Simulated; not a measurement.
# Al₂O₃: a line through a two-coordinate scan

Aim: follow the energy of Al₂O₃ (R-3, No. 148; 10 atoms in the cell) along one coordinate, lattice constant a (and b), with the other held at lattice constant c = 13.57 Å.

Computed with an electronic-structure code (DFT PBE, scalar-relativistic, plane waves, PAW, unless a step's input says otherwise).

17 further runs of the same task are left out: 17 set aside as unsound or not needed. Runs told in other sessions of the task aren't counted.

## 1. The system as given

Symmetry: R-3, No. 148, trigonal system. Conventional cell: a = 4.849 Å, b = 4.849 Å, c = 13.570 Å, α = 90.00°, β = 90.00°, γ = 120.00°. Around Al (site symmetry -3) lie 6 O at 1.93 Å. Around Al (site symmetry -3) lie 6 O at 1.94 Å. Al (site symmetry 3) has 6 O at 1.85 to 2.02 Å in its first shell of neighbours. Around O (site symmetry 1) lie 4 Al at 1.85 to 2.02 Å.

As a file:

```
Al O
1.0
     2.42440    1.39973    4.52350
    -2.42440    1.39973    4.52350
     0.00000   -2.79945    4.52350
Al O
4 6
Direct
  0.00000 0.00000 0.00000
  0.50000 0.50000 0.50000
  0.69307 0.69307 0.69307
  0.30693 0.30693 0.30693
  0.39626 0.10766 0.72041
  0.89234 0.27959 0.60374
  0.27959 0.60374 0.89234
  0.72041 0.39626 0.10766
  0.10766 0.72041 0.39626
  0.60374 0.89234 0.27959
```

It goes back to an entry of the Materials Project, which need not be the stable form.

This cell was relaxed beforehand with the same method: volume 9.21 Å³/atom, gap on the mesh 5.67 eV.

## 2. What is varied

The energy is mapped over the lattice constants a and c of the conventional cell.

First coordinate, lattice constant a (and b): 7 values from 4.703 to 4.994 Å. Second coordinate, lattice constant c: 7 values from 11.94 to 15.20 Å.

Nothing else is relaxed (fractional coordinates fixed). Energies count from the relaxed crystal. Points are written as (first, second).

## 3. Point (4.703 Å, 13.57 Å)

Input file input.yaml:

```yaml
crystal:
  lattice:
    - [2.35165, 1.3577257606, 4.5234985771]
    - [-2.35165, 1.3577257606, 4.5234985771]
    - [0.0, -2.7154515211, 4.5234985771]
  atoms:
    - { symbol: Al, position: [0.0, 0.0, 0.0] }
    - { symbol: Al, position: [0.5, 0.5, 0.5] }
    - { symbol: Al, position: [0.6930720587, 0.6930720587, 0.6930720587] }
    - { symbol: Al, position: [0.3069279413, 0.3069279413, 0.3069279413] }
    - { symbol: O, position: [0.3962553302, 0.1076563051, 0.7204101165] }
    - { symbol: O, position: [0.8923436949, 0.2795898835, 0.6037446698] }
    - { symbol: O, position: [0.2795898835, 0.6037446698, 0.8923436949] }
    - { symbol: O, position: [0.7204101165, 0.3962553302, 0.1076563051] }
    - { symbol: O, position: [0.1076563051, 0.7204101165, 0.3962553302] }
    - { symbol: O, position: [0.6037446698, 0.8923436949, 0.2795898835] }
basis:
  ecutwfc: 520.0
kpoints:
  mp_grid: { grid: [6, 6, 6] }
hamiltonian:
  xc: pbe
  pseudopotentials: { kind: paw, paw: { folder: soft_1 } }
scf:
  occupations: { method: gaussian, width: 0.05 }
output:
  forces: true
  stress: true
  eigenvalues: true
```

Launch:

```sh
$ dft run input.yaml --threads 2 --pin off --max-ram 4096MiB --backend cpu --events-out ev --progress --plain --runs-dir out
```

Output (excerpt; [...] marks lines left out):

```text
Warning: RAYON_NUM_THREADS=2 ignored (pool sized by the plan → 2); use --threads N
[...]
Pseudopotentials: kind: paw
Pseudopotential: Al, paw, valence charge 3, recommended cutoff 420 eV (normal), <dir>
Pseudopotential: O, paw, valence charge 6, recommended cutoff 420 eV (normal), <dir>
Functional definition: PBE
[...]
Crystal: 10 atoms, lattice volume = 86.658 Å³
Basis set: ecut = 520 eV, 2327 PW (Γ), exchange–correlation on 80×80×80 points (8 copies of the dense FFT grid, shifted against one another)
Bands: 34, of which v1, the nominal top of the filled ones, is band 24 counted from 1 (23 counted from 0)
Symmetry: 6 space group operations
Space group: R-3 (ITA 148), of the structure as read, at distance tolerance 4.4e-5 Å
k-points: 40 of 216
[...]
SCF iter   1: F=—  HF=-5572.772939 eV  |F-HF|=—  |Δ(HF+E_count)|=         —  Δρ=1.33e-1  dr2=1.44e1  ethr=3.10e-3  ⟨swp⟩=7.1  Hψ=6929  notcnv=0  defer=7
[...]
SCF iter   8: F=-5568.702246 eV  HF=-5568.702246 eV  |F-HF|=4.55e-9  |Δ(HF+E_count)|=   1.97e-7  Δρ=2.51e-6  dr2=4.16e-9  ethr=2.08e-10  ⟨swp⟩=12.7  Hψ=7628  notcnv=0
[...]
SCF converged after 8 iterations
Free energy (F): -5568.702246 eV
[...]
E sigma→0 (E₀):  -5568.702246 eV
Fermi energy:    10.507007 eV
[...]
--- Forces (eV/Å), atoms counted from 1 ---
  atom   1  Al     0.00000000     0.00000000    -0.00000000
  atom   2  Al    -0.00000000     0.00000000     0.00000000
  atom   3  Al     0.00000000    -0.00000000    -0.25619165
  atom   4  Al     0.00000000     0.00000000     0.25619165
  atom   5  O     -0.08157842    -0.22665035     0.28836231
  atom   6  O      0.15549575    -0.18397416    -0.28836231
  atom   7  O     -0.23707417    -0.04267619    -0.28836231
  atom   8  O      0.23707417     0.04267619     0.28836231
[...]
--- Stress (GPa, compression-positive) ---
       20.638550      -0.000002      -0.000000
        0.000002      20.638550      -0.000000
       -0.000000      -0.000000       5.815296
  P = ⅓ Tr σ = 15.6975 GPa (156.975 kbar)
--- Band table (eV; the first three rows and the last of 40) ---
[...]
```

Run time: 11 s. Hardware: 2 threads of Arm Neoverse N1, shared host; peak memory 0.42 GiB.

That is 33 meV/atom from the zero.

## 4. Grid point (4.752 Å, 13.57 Å)

Edit input.yaml of step 3 so:

```diff
@@ -2,5 +2,5 @@
   lattice:
-    - [2.35165, 1.3577257606, 4.5234985771]
-    - [-2.35165, 1.3577257606, 4.5234985771]
-    - [0.0, -2.7154515211, 4.5234985771]
+    - [2.3759, 1.3717265046, 4.5234985771]
+    - [-2.3759, 1.3717265046, 4.5234985771]
+    - [0.0, -2.7434530091, 4.5234985771]
   atoms:
```

Launch:

```sh
$ dft run input.yaml --threads 2 --pin off --max-ram 4096MiB --backend cpu --events-out ev --progress --plain --runs-dir out
```

Output (excerpt; [...] marks lines left out):

```text
Warning: RAYON_NUM_THREADS=2 ignored (pool sized by the plan → 2); use --threads N
[...]
[... 4 set-up lines as earlier in the session ...]
[...]
Crystal: 10 atoms, lattice volume = 88.455 Å³
Basis set: ecut = 520 eV, 2399 PW (Γ), exchange–correlation on 80×80×80 points (8 copies of the dense FFT grid, shifted against one another)
Bands: 34, of which v1, the nominal top of the filled ones, is band 24 counted from 1 (23 counted from 0)
[... 1 set-up line as earlier in the session ...]
Space group: R-3 (ITA 148), of the structure as read, at distance tolerance 4.5e-5 Å
k-points: 40 of 216
[...]
SCF iter   1: F=—  HF=-5572.818413 eV  |F-HF|=—  |Δ(HF+E_count)|=         —  Δρ=1.29e-1  dr2=1.41e1  ethr=3.10e-3  ⟨swp⟩=7.2  Hψ=6900  notcnv=0  defer=11
[...]
SCF iter   8: F=-5568.890831 eV  HF=-5568.890831 eV  |F-HF|=4.86e-9  |Δ(HF+E_count)|=   1.35e-7  Δρ=2.41e-6  dr2=3.95e-9  ethr=2.08e-10  ⟨swp⟩=12.9  Hψ=7531  notcnv=0
[...]
SCF converged after 8 iterations
Free energy (F): -5568.890831 eV
[...]
E sigma→0 (E₀):  -5568.890831 eV
Fermi energy:    10.117127 eV
[...]
--- Forces (eV/Å), atoms counted from 1 ---
  atom   1  Al     0.00000000     0.00000000    -0.00000000
  atom   2  Al     0.00000000     0.00000000     0.00000000
  atom   3  Al     0.00000000    -0.00000000    -0.15873200
  atom   4  Al     0.00000000     0.00000000     0.15873200
  atom   5  O     -0.04864822    -0.14766645     0.18496284
  atom   6  O      0.10355879    -0.11596381    -0.18496284
  atom   7  O     -0.15220700    -0.03170263    -0.18496284
  atom   8  O      0.15220700     0.03170263     0.18496284
[...]
--- Stress (GPa, compression-positive) ---
       13.125385      -0.000003      -0.000000
        0.000003      13.125385      -0.000000
       -0.000000      -0.000000       3.648329
  P = ⅓ Tr σ = 9.9664 GPa (99.664 kbar)
--- Band table (eV; the first three rows and the last of 40) ---
[...]
```

It took 11 s on 2 threads of Arm Neoverse N1, shared host; peak memory 0.43 GiB.

On the map this point reads 14 meV/atom.

## 5. Grid point (4.897 Å, 13.57 Å)

Edit input.yaml of step 4 so:

```diff
@@ -2,5 +2,5 @@
   lattice:
-    - [2.3759, 1.3717265046, 4.5234985771]
-    - [-2.3759, 1.3717265046, 4.5234985771]
-    - [0.0, -2.7434530091, 4.5234985771]
+    - [2.44865, 1.4137287367, 4.5234985771]
+    - [-2.44865, 1.4137287367, 4.5234985771]
+    - [0.0, -2.8274574733, 4.5234985771]
   atoms:
```

Launch:

```sh
$ dft run input.yaml --threads 2 --pin off --max-ram 4096MiB --backend cpu --events-out ev --progress --plain --runs-dir out
```

Output (excerpt; [...] marks lines left out):

```text
Warning: RAYON_NUM_THREADS=2 ignored (pool sized by the plan → 2); use --threads N
[...]
[... 4 set-up lines as earlier in the session ...]
[...]
Crystal: 10 atoms, lattice volume = 93.955 Å³
Basis set: ecut = 520 eV, 2537 PW (Γ), exchange–correlation on 80×80×80 points (8 copies of the dense FFT grid, shifted against one another)
Bands: 34, of which v1, the nominal top of the filled ones, is band 24 counted from 1 (23 counted from 0)
[... 2 set-up lines as earlier in the session ...]
k-points: 40 of 216
[...]
SCF iter   1: F=—  HF=-5572.571788 eV  |F-HF|=—  |Δ(HF+E_count)|=         —  Δρ=1.20e-1  dr2=1.34e1  ethr=3.10e-3  ⟨swp⟩=7.1  Hψ=6739  notcnv=0  defer=8
[...]
SCF iter   8: F=-5569.001551 eV  HF=-5569.001551 eV  |F-HF|=4.78e-9  |Δ(HF+E_count)|=   1.17e-7  Δρ=2.28e-6  dr2=4.30e-9  ethr=2.08e-10  ⟨swp⟩=13.9  Hψ=7062  notcnv=0
[...]
SCF converged after 8 iterations
Free energy (F): -5569.001551 eV
[...]
E sigma→0 (E₀):  -5569.001551 eV
Fermi energy:    9.021901 eV
[...]
--- Forces (eV/Å), atoms counted from 1 ---
  atom   1  Al     0.00000000     0.00000000     0.00000000
  atom   2  Al     0.00000000    -0.00000000    -0.00000000
  atom   3  Al    -0.00000000     0.00000000     0.06226293
  atom   4  Al     0.00000000    -0.00000000    -0.06226293
  atom   5  O      0.01502588     0.06844219    -0.07854130
  atom   6  O     -0.05175973     0.04723389     0.07854130
  atom   7  O      0.06678561     0.02120830     0.07854130
  atom   8  O     -0.06678561    -0.02120830    -0.07854130
[...]
--- Stress (GPa, compression-positive) ---
       -5.716934      -0.000005      -0.000000
        0.000005      -5.716934       0.000000
       -0.000000       0.000000      -1.537095
  P = ⅓ Tr σ = -4.3237 GPa (-43.237 kbar)
--- Band table (eV; the first three rows and the last of 40) ---
[...]
```

It took 11 s on 2 threads of Arm Neoverse N1, shared host; peak memory 0.44 GiB.

Energy on the map's scale: 3.4 meV/atom.

## 6. The run at (4.946 Å, 13.57 Å)

Edit input.yaml of step 5 so:

```diff
@@ -2,5 +2,5 @@
   lattice:
-    - [2.44865, 1.4137287367, 4.5234985771]
-    - [-2.44865, 1.4137287367, 4.5234985771]
-    - [0.0, -2.8274574733, 4.5234985771]
+    - [2.4729, 1.4277294807, 4.5234985771]
+    - [-2.4729, 1.4277294807, 4.5234985771]
+    - [0.0, -2.8554589613, 4.5234985771]
   atoms:
```

Launch:

```sh
$ dft run input.yaml --threads 2 --pin off --max-ram 4096MiB --backend cpu --events-out ev --progress --plain --runs-dir out
```

Output (excerpt; [...] marks lines left out):

```text
Warning: RAYON_NUM_THREADS=2 ignored (pool sized by the plan → 2); use --threads N
[...]
[... 4 set-up lines as earlier in the session ...]
[...]
Crystal: 10 atoms, lattice volume = 95.825 Å³
Basis set: ecut = 520 eV, 2561 PW (Γ), exchange–correlation on 80×80×80 points (8 copies of the dense FFT grid, shifted against one another)
Bands: 34, of which v1, the nominal top of the filled ones, is band 24 counted from 1 (23 counted from 0)
[... 1 set-up line as earlier in the session ...]
Space group: R-3 (ITA 148), of the structure as read, at distance tolerance 4.6e-5 Å
k-points: 40 of 216
[...]
SCF iter   1: F=—  HF=-5572.376568 eV  |F-HF|=—  |Δ(HF+E_count)|=         —  Δρ=1.17e-1  dr2=1.32e1  ethr=3.10e-3  ⟨swp⟩=7.2  Hψ=6741  notcnv=0  defer=7
[...]
SCF iter   8: F=-5568.903933 eV  HF=-5568.903933 eV  |F-HF|=5.27e-9  |Δ(HF+E_count)|=   1.28e-7  Δρ=2.31e-6  dr2=4.77e-9  ethr=2.08e-10  ⟨swp⟩=14.0  Hψ=7162  notcnv=0
[...]
SCF converged after 8 iterations
Free energy (F): -5568.903933 eV
[...]
E sigma→0 (E₀):  -5568.903933 eV
Fermi energy:    8.700439 eV
[...]
--- Forces (eV/Å), atoms counted from 1 ---
  atom   1  Al     0.00000000     0.00000000    -0.00000000
  atom   2  Al     0.00000000     0.00000000    -0.00000000
  atom   3  Al     0.00000000     0.00000000     0.11597769
  atom   4  Al    -0.00000000    -0.00000000    -0.11597769
  atom   5  O      0.02625768     0.13394795    -0.15255468
  atom   6  O     -0.10287348     0.08971379     0.15255468
  atom   7  O      0.12913116     0.04423415     0.15255468
  atom   8  O     -0.12913116    -0.04423415    -0.15255468
[...]
--- Stress (GPa, compression-positive) ---
      -10.918221      -0.000005      -0.000000
        0.000005     -10.918221       0.000000
       -0.000000       0.000000      -2.889756
  P = ⅓ Tr σ = -8.2421 GPa (-82.421 kbar)
--- Band table (eV; the first three rows and the last of 40) ---
[...]
```

Run time: 11 s. Hardware: 2 threads of Arm Neoverse N1, shared host; peak memory 0.44 GiB.

Energy on the map's scale: 13 meV/atom.

## 7. The run at (4.994 Å, 13.57 Å)

Edit input.yaml of step 6 so:

```diff
@@ -2,5 +2,5 @@
   lattice:
-    - [2.4729, 1.4277294807, 4.5234985771]
-    - [-2.4729, 1.4277294807, 4.5234985771]
-    - [0.0, -2.8554589613, 4.5234985771]
+    - [2.49715, 1.4417302247, 4.5234985771]
+    - [-2.49715, 1.4417302247, 4.5234985771]
+    - [0.0, -2.8834604494, 4.5234985771]
   atoms:
@@ -29 +29,5 @@
   eigenvalues: true
+  write_density: true
+  write_potential: true
+  elf: true
+  volumetric_format: npy
```

Launch:

```sh
$ dft run input.yaml --threads 2 --pin off --max-ram 4096MiB --backend cpu --events-out ev --progress --plain --runs-dir out
```

Output (excerpt; [...] marks lines left out):

```text
Warning: RAYON_NUM_THREADS=2 ignored (pool sized by the plan → 2); use --threads N
[...]
[... 4 set-up lines as earlier in the session ...]
[...]
Crystal: 10 atoms, lattice volume = 97.713 Å³
Basis set: ecut = 520 eV, 2633 PW (Γ), exchange–correlation on 80×80×80 points (8 copies of the dense FFT grid, shifted against one another)
Bands: 34, of which v1, the nominal top of the filled ones, is band 24 counted from 1 (23 counted from 0)
[... 2 set-up lines as earlier in the session ...]
k-points: 40 of 216
[...]
SCF iter   1: F=—  HF=-5572.131287 eV  |F-HF|=—  |Δ(HF+E_count)|=         —  Δρ=1.15e-1  dr2=1.30e1  ethr=3.10e-3  ⟨swp⟩=7.2  Hψ=6726  notcnv=0  defer=5
[...]
SCF iter   8: F=-5568.746870 eV  HF=-5568.746870 eV  |F-HF|=5.63e-9  |Δ(HF+E_count)|=   1.35e-7  Δρ=2.30e-6  dr2=4.99e-9  ethr=2.08e-10  ⟨swp⟩=17.2  Hψ=11111  notcnv=0
[...]
SCF converged after 8 iterations
Free energy (F): -5568.746870 eV
[...]
E sigma→0 (E₀):  -5568.746870 eV
Fermi energy:    8.387366 eV
[...]
--- Forces (eV/Å), atoms counted from 1 ---
  atom   1  Al     0.00000000     0.00000000    -0.00000000
  atom   2  Al    -0.00000000     0.00000000    -0.00000000
  atom   3  Al     0.00000000    -0.00000000     0.16138658
  atom   4  Al    -0.00000000     0.00000000    -0.16138658
  atom   5  O      0.03327557     0.19637816    -0.22042874
  atom   6  O     -0.15343069     0.12700657     0.22042874
  atom   7  O      0.18670626     0.06937159     0.22042874
  atom   8  O     -0.18670626    -0.06937159    -0.22042874
[...]
--- Stress (GPa, compression-positive) ---
      -15.647689      -0.000005       0.000000
        0.000005     -15.647689      -0.000000
        0.000000      -0.000000      -4.082212
  P = ⅓ Tr σ = -11.7925 GPa (-117.925 kbar)
--- Band table (eV; the first three rows and the last of 40) ---
[...]
```

Wall time 15 s (2 threads of Arm Neoverse N1, shared host); peak memory 0.44 GiB.

The maps below are laid out on this run's own conventional cell (a, b, c = 4.994, 4.994, 13.570 Å).

Density in a lattice plane of the grid's cell (edges 4.99 and 13.57 Å, at 0.000 of the third edge), which holds Al and O.

Ten even steps from '0' (0.02 e/Å³) to '9' (7.55 e/Å³):
```
00000530
00000520
00000000
00010000
00391000
00120000
00000000
00000670
00000120
00000000
00210000
00760000
00000000
00000210
00001930
00000100
00000000
00250000
00350000
00000000
```
Columns run along the first of these edges and rows up along the second, over one cell in 8 and 20 even steps from the bottom left corner. Atoms in the plane (fractional): Al at (0.00, 0.00), Al at (0.00, 0.50), Al at (0.00, 0.31), Al at (0.00, 0.69), O at (0.69, 0.59), O at (0.37, 0.74), O at (0.63, 0.26), O at (0.31, 0.41).

ELF in the same plane.

Ten even steps from '0' (0.01) to '9' (0.84):
```
01007897
00007895
00001650
02795000
07959001
23996010
01121786
11006777
01004997
20210120
07994001
17776001
06871211
20106993
01009597
00005972
00561000
05987000
07987001
30341430
```
Columns run along the first of these edges and rows up along the second, over one cell in 8 and 20 even steps from the bottom left corner. Atoms in the plane (fractional): Al at (0.00, 0.00), Al at (0.00, 0.50), Al at (0.00, 0.31), Al at (0.00, 0.69), O at (0.69, 0.59), O at (0.37, 0.74), O at (0.63, 0.26), O at (0.31, 0.41).

Both are smooth fields of the valence electrons: close to the nuclei they are not physical.

The highest ELF values outside the cores: 0.86 on the O–Al line, 0.7 Å from O; 0.84 in the shell around O, 0.7 Å from O.

Energy on the map's scale: 29 meV/atom.

## 8. The line in numbers

```
lattice constant a (and b) (Å)  step  energy (meV/atom)  slope (meV/atom per Å)  pressure (GPa)  band gap on the k-mesh (eV)  largest force on an atom (eV/Å)
                         4.703     3                 33                    −475            15.7                         6.34                             0.38
                         4.752     4                 14                    −305            10.0                         6.12                             0.24
                         4.800     –                3.5                    −147             4.7                         5.90                             0.12
                         4.849     –                  0                       0             0.0                         5.67                             0.00
                         4.897     5                3.4                     137            −4.3                         5.42                             0.10
                         4.946     6                 13                     264            −8.2                         5.13                             0.20
                         4.994     7                 29                     382           −11.8                         4.85                             0.30
```

Energies count from the relaxed crystal. Rows without a step come from runs not printed here or follow by symmetry. Slopes come from the forces (and the stress, where the cell changes), not from differences of energies.

Of the points computed the energy is lowest at 4.849 Å, 0 meV/atom from the zero. Energies and slopes round the minimum, fitted together, put the minimum at 4.8488 Å, with a curvature of about 2900 meV/atom per Å². The highest point computed, at 4.703 Å, lies 33 meV/atom above the lowest. This is one cut through a surface in two coordinates; it holds the lowest point sampled, which need not be a minimum. With the other coordinates free, the energies away from the reference would be the same or lower.

These are semilocal Kohn-Sham gaps, which aren't the measured quantity. Such gaps usually fall short of the measured ones.
